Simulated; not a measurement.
# AsH₂+ (triplet): one geometry, many settings at scale of all distances = 1.000

Aim: run AsH₂+ (triplet) at one geometry under a spread of methods and options, and see what each costs and gives.

Program: an electronic-structure code, Gaussian basis. Level of theory: the settings change from run to run. These are calculated values, not measurements.

15 further runs of the same task are left out: 9 that didn't finish, 6 set aside as unsound or not needed.

### Step 1. What is computed

The geometry derives from a PBE0/def2-TZVP stationary point (not a proven minimum). All distances are scaled together. No spin-orbit coupling is included. The filled d shell of As may be among the frozen orbitals whatever the setting's name suggests; the logs give the count.

3 atoms, charge 1, spin multiplicity 3.

Atoms are counted from 1 here; the program's logs count them from 0.

Bond lengths: As1–H2 1.511 Å, As1–H3 1.511 Å. Angles: H2–As1–H3 122.3°.

As a file:

```csv
atom,x (Å),y (Å),z (Å)
As1,0.0000,-0.0191,0.0000
H2,0.0000,0.7098,-1.3240
H3,0.0000,0.7098,1.3240
```

### Step 2. BCCD on UHF/pcseg-2

Contents of in.yaml:

```yaml
crystal:
  periodic: [false, false, false]
  atoms:
    - {symbol: As, position_ang: [0.000000, -0.019098, 0.000000]}
    - {symbol: H, position_ang: [0.000000, 0.709797, -1.324011]}
    - {symbol: H, position_ang: [0.000000, 0.709797, 1.324011]}
basis:
  gaussian: {orbitals: pcseg-2}
total_charge: 1
magnetization: {spin_polarized: true, initial_magnetization: 2}
correlation: {method: bccd, electrons: outside_noble_gas}
output: {forces: true}
```

Launch:

```
$ dft run in.yaml --threads 1 --pin off --events-out ev --progress --plain --max-ram 2393MiB
```

The program printed (excerpt; [...] marks lines left out):

```text
Functional definition: HF
  name "HF"
  cite "Fock, Z. Phys. 61, 126 (1930) doi:10.1007/BF01340294"
  parent pbe
[...]
449 factors; integrals over basis functions are off by at most 7.3e-4 eV
[...]
mean field -60817.93037671 eV, -2235.0177174702 hartree, gradient 2.8e-6 eV, S^2 2.007045; 0 other end points of the search recorded, 0 dependent functions left out
14 core orbitals not correlated: weight in the atoms' cores, before any rotation towards them, 1.000 or more for the frozen orbitals, at most 0.000 for the correlated occupied ones
reference -60817.93037671 eV, -2235.0177174702 hartree; 4, 2 occupied and 53, 55 virtual orbitals, 449 factors
second order -2.52106040 eV of doubles, -0.00000000 eV of singles
cycle   1  -2.93577344 eV  change   -4.1e-1 eV  update   4.9e-2
[...]
cycle  10  -3.09753488 eV  change   -2.3e-6 eV  update   2.1e-6
[...]
Total energy: -60821.02791158 eV, -2235.1315497773 hartree
Atom 0 at     0.000000    -0.019098     0.000000 Å, force     0.000000     0.068850    -0.000000 eV/Å
Atom 1 at     0.000000     0.709797    -1.324011 Å, force    -0.000000    -0.034425     0.105388 eV/Å
Atom 2 at     0.000000     0.709797     1.324011 Å, force    -0.000000    -0.034425    -0.105388 eV/Å
Dipole moment:     0.000000     0.134812     0.000000 e Å
```

Wall time 3.2 s (1 thread of Intel Xeon 6975P-C, shared host); peak memory 0.31 GiB.

From the report: ⟨S²⟩ of the determinant 2.007 (pure triplet: 2.00); correlation -3.0975 eV; largest double amplitude 0.04.

### Step 3. CCSDT(Q) on ROHF/6-31G

Contents of in.yaml:

```yaml
crystal:
  periodic: [false, false, false]
  atoms:
    - {symbol: As, position_ang: [0.000000, -0.019098, 0.000000]}
    - {symbol: H, position_ang: [0.000000, 0.709797, -1.324011]}
    - {symbol: H, position_ang: [0.000000, 0.709797, 1.324011]}
basis:
  gaussian: {orbitals: 6-31G}
total_charge: 1
magnetization: {spin_polarized: false, initial_magnetization: 2}
correlation: {method: ccsdt_q, electrons: outside_noble_gas}
accuracy: high
```

The command is unchanged.

The program printed (excerpt; [...] marks lines left out):

```text
Functional definition: HF
  name "HF"
  cite "Fock, Z. Phys. 61, 126 (1930) doi:10.1007/BF01340294"
  parent pbe
[...]
517 factors; integrals over basis functions are off by at most 3.9e-9 eV
[...]
mean field -60807.65195305 eV, -2234.6399923678 hartree, gradient 1.3e-8 eV, S^2 2.000000; 0 other end points of the search recorded, 0 dependent functions left out
14 core orbitals not correlated: weight in the atoms' cores, before any rotation towards them, 0.999 or more for the frozen orbitals, at most 0.000 for the correlated occupied ones
reference -60807.65195305 eV, -2234.6399923678 hartree; 4, 2 occupied and 15, 17 virtual orbitals, 517 factors
second order -1.03426728 eV of doubles, -0.01950440 eV of singles
cycle   1  -1.32717179 eV  change   -2.7e-1 eV  update   4.7e-2
[...]
cycle  20  -1.50863732 eV  change   3.2e-10 eV  update  2.0e-10
perturbative correction -0.00029148 eV, -0.0000107119 hartree
Total energy: -60809.16088186 eV, -2234.6954444787 hartree
```

It took 1.8 s on 1 thread of Intel Xeon 6975P-C, shared host.

From the report: correlation -1.5089 eV; T1 0.013; largest double amplitude 0.07.

### Step 4. CCSDT(Q)/STO-3G

Contents of in.yaml:

```yaml
crystal:
  periodic: [false, false, false]
  atoms:
    - {symbol: As, position_ang: [0.000000, -0.019098, 0.000000]}
    - {symbol: H, position_ang: [0.000000, 0.709797, -1.324011]}
    - {symbol: H, position_ang: [0.000000, 0.709797, 1.324011]}
basis:
  gaussian: {orbitals: STO-3G}
total_charge: 1
magnetization: {spin_polarized: true, initial_magnetization: 2}
hamiltonian: {xc: {name: r2SCAN}}
correlation: {method: ccsdt_q, electrons: valence}
output: {forces: true}
```

The command is unchanged.

The program printed (excerpt; [...] marks lines left out):

```text
Functional definition: r2SCAN
  name "r2SCAN"
  cite "Furness, Kaplan, Ning, Perdew & Sun, J. Phys. Chem. Lett. 11, 8208 (2020) doi:10.1021/acs.jpclett.0c02405"
  cite "Furness, Kaplan, Ning, Perdew & Sun, J. Phys. Chem. Lett. 11, 9248 (2020) doi:10.1021/acs.jpclett.0c03077"
  parent r2scan
[...]
227 factors; integrals over basis functions are off by at most 3.7e-8 eV
[...]
mean field -60178.13677893 eV, -2211.5057364197 hartree, gradient 1.4e-6 eV, S^2 2.002826; 0 other end points of the search recorded, 0 dependent functions left out
9 core orbitals not correlated: weight in the atoms' cores, before any rotation towards them, 0.999 or more for the frozen orbitals, at most 0.000 for the correlated occupied ones
reference -60141.24549366 eV, -2210.1500066917 hartree; 9, 7 occupied and 2, 4 virtual orbitals, 227 factors
second order -0.64250858 eV of doubles, -0.11026906 eV of singles
cycle   1  -0.99972237 eV  change   -2.5e-1 eV  update   4.7e-2
[...]
cycle  12  -1.17880072 eV  change   -5.4e-7 eV  update   6.4e-7
perturbative correction -0.00013777 eV, -0.0000050628 hartree
[...]
Total energy: -60142.42443214 eV, -2210.1933318819 hartree
Atom 0 at     0.000000    -0.019098     0.000000 Å, force     0.000000     0.109139     0.000000 eV/Å
Atom 1 at     0.000000     0.709797    -1.324011 Å, force     0.000000    -0.054570     0.310926 eV/Å
Atom 2 at     0.000000     0.709797     1.324011 Å, force     0.000000    -0.054570    -0.310926 eV/Å
Dipole moment:    -0.000000     0.063964     0.000000 e Å
```

It took 6 s on 1 thread of Intel Xeon 6975P-C, shared host; peak memory 0.26 GiB.

From the report: ⟨S²⟩ of the determinant 2.003 (pure triplet: 2.00); correlation -1.1789 eV; T1 0.014; largest double amplitude 0.07. The orbitals are Kohn-Sham ones, so correlation energy and T1 don't compare with those on Hartree-Fock orbitals.

### Step 5. CCSD(T)/6-31G

Contents of in.yaml:

```yaml
crystal:
  periodic: [false, false, false]
  atoms:
    - {symbol: As, position_ang: [0.000000, -0.019098, 0.000000]}
    - {symbol: H, position_ang: [0.000000, 0.709797, -1.324011]}
    - {symbol: H, position_ang: [0.000000, 0.709797, 1.324011]}
basis:
  gaussian: {orbitals: 6-31G}
total_charge: 1
magnetization: {spin_polarized: false, initial_magnetization: 2}
hamiltonian: {xc: {name: PBE}}
correlation: {method: ccsd_t, electrons: valence, diis_vectors: 1}
accuracy: high
scf: {omitted_lower_state_checks: [cluster_reference]}
output: {forces: true}
```

Launched as before.

The program printed (excerpt; [...] marks lines left out):

```text
Functional definition: PBE
  name "PBE"
  cite "Perdew, Burke & Ernzerhof, Phys. Rev. Lett. 77, 3865 (1996) doi:10.1103/PhysRevLett.77.3865"
  parent pbe
[...]
517 factors; integrals over basis functions are off by at most 3.9e-9 eV
[...]
mean field -60843.19868348 eV, -2235.9463106166 hartree, gradient 7.6e-9 eV, S^2 2.000000; 0 other end points of the search recorded, 0 dependent functions left out
9 core orbitals not correlated: weight in the atoms' cores, before any rotation towards them, 1.000 or more for the frozen orbitals, at most 0.000 for the correlated occupied ones
reference -60807.33524147 eV, -2234.6283534320 hartree; 9, 7 occupied and 15, 17 virtual orbitals, 517 factors
second order -5.14628768 eV of doubles, -0.19335960 eV of singles
cycle   1  -5.18918862 eV  change    1.5e-1 eV  update   5.0e-2
[...]
cycle  25  -5.39927221 eV  change  -6.8e-10 eV  update  3.0e-10
perturbative correction -0.05190039 eV, -0.0019073042 hartree
[...]
Total energy: -60812.78641407 eV, -2234.8286803301 hartree
Atom 0 at     0.000000    -0.019098     0.000000 Å, force    -0.000000    -0.046830    -0.000000 eV/Å
Atom 1 at     0.000000     0.709797    -1.324011 Å, force     0.000000     0.023415    -0.072621 eV/Å
Atom 2 at     0.000000     0.709797     1.324011 Å, force     0.000000     0.023415     0.072621 eV/Å
Dipole moment:     0.000000     0.126342    -0.000000 e Å
Checks for a lower state left out: cluster_reference
```

Run time: 3.1 s. Hardware: 1 thread of Intel Xeon 6975P-C, shared host.

From the report: correlation -5.4512 eV; T1 0.017; largest double amplitude 0.06. The orbitals are Kohn-Sham ones, so correlation energy and T1 don't compare with those on Hartree-Fock orbitals.

### Step 6. The runs in one table

```csv
level,correlated,functions,energy (eV),time
BCCD on UHF/pcseg-2,outside noble gas,71,-60821.0279,3.2 s
CCSDT(Q) on ROHF/6-31G,outside noble gas,33,-60809.1609,1.8 s
CCSDT(Q)/STO-3G (on r2SCAN orbitals),valence,20,-60142.4244,6 s
CCSD(T)/6-31G (on PBE orbitals),valence,33,-60812.7864,3.1 s
```

### Step 7. What came out

| quantity | value |
| --- | --- |
| runs | 4 |
| quickest | CCSDT(Q) on ROHF/6-31G, 1.8 s |
| slowest | CCSDT(Q)/STO-3G (on r2SCAN orbitals), 6 s |

**Reading.** Total energies in different bases, with other cores or another treatment of relativity can't be set against each other. 
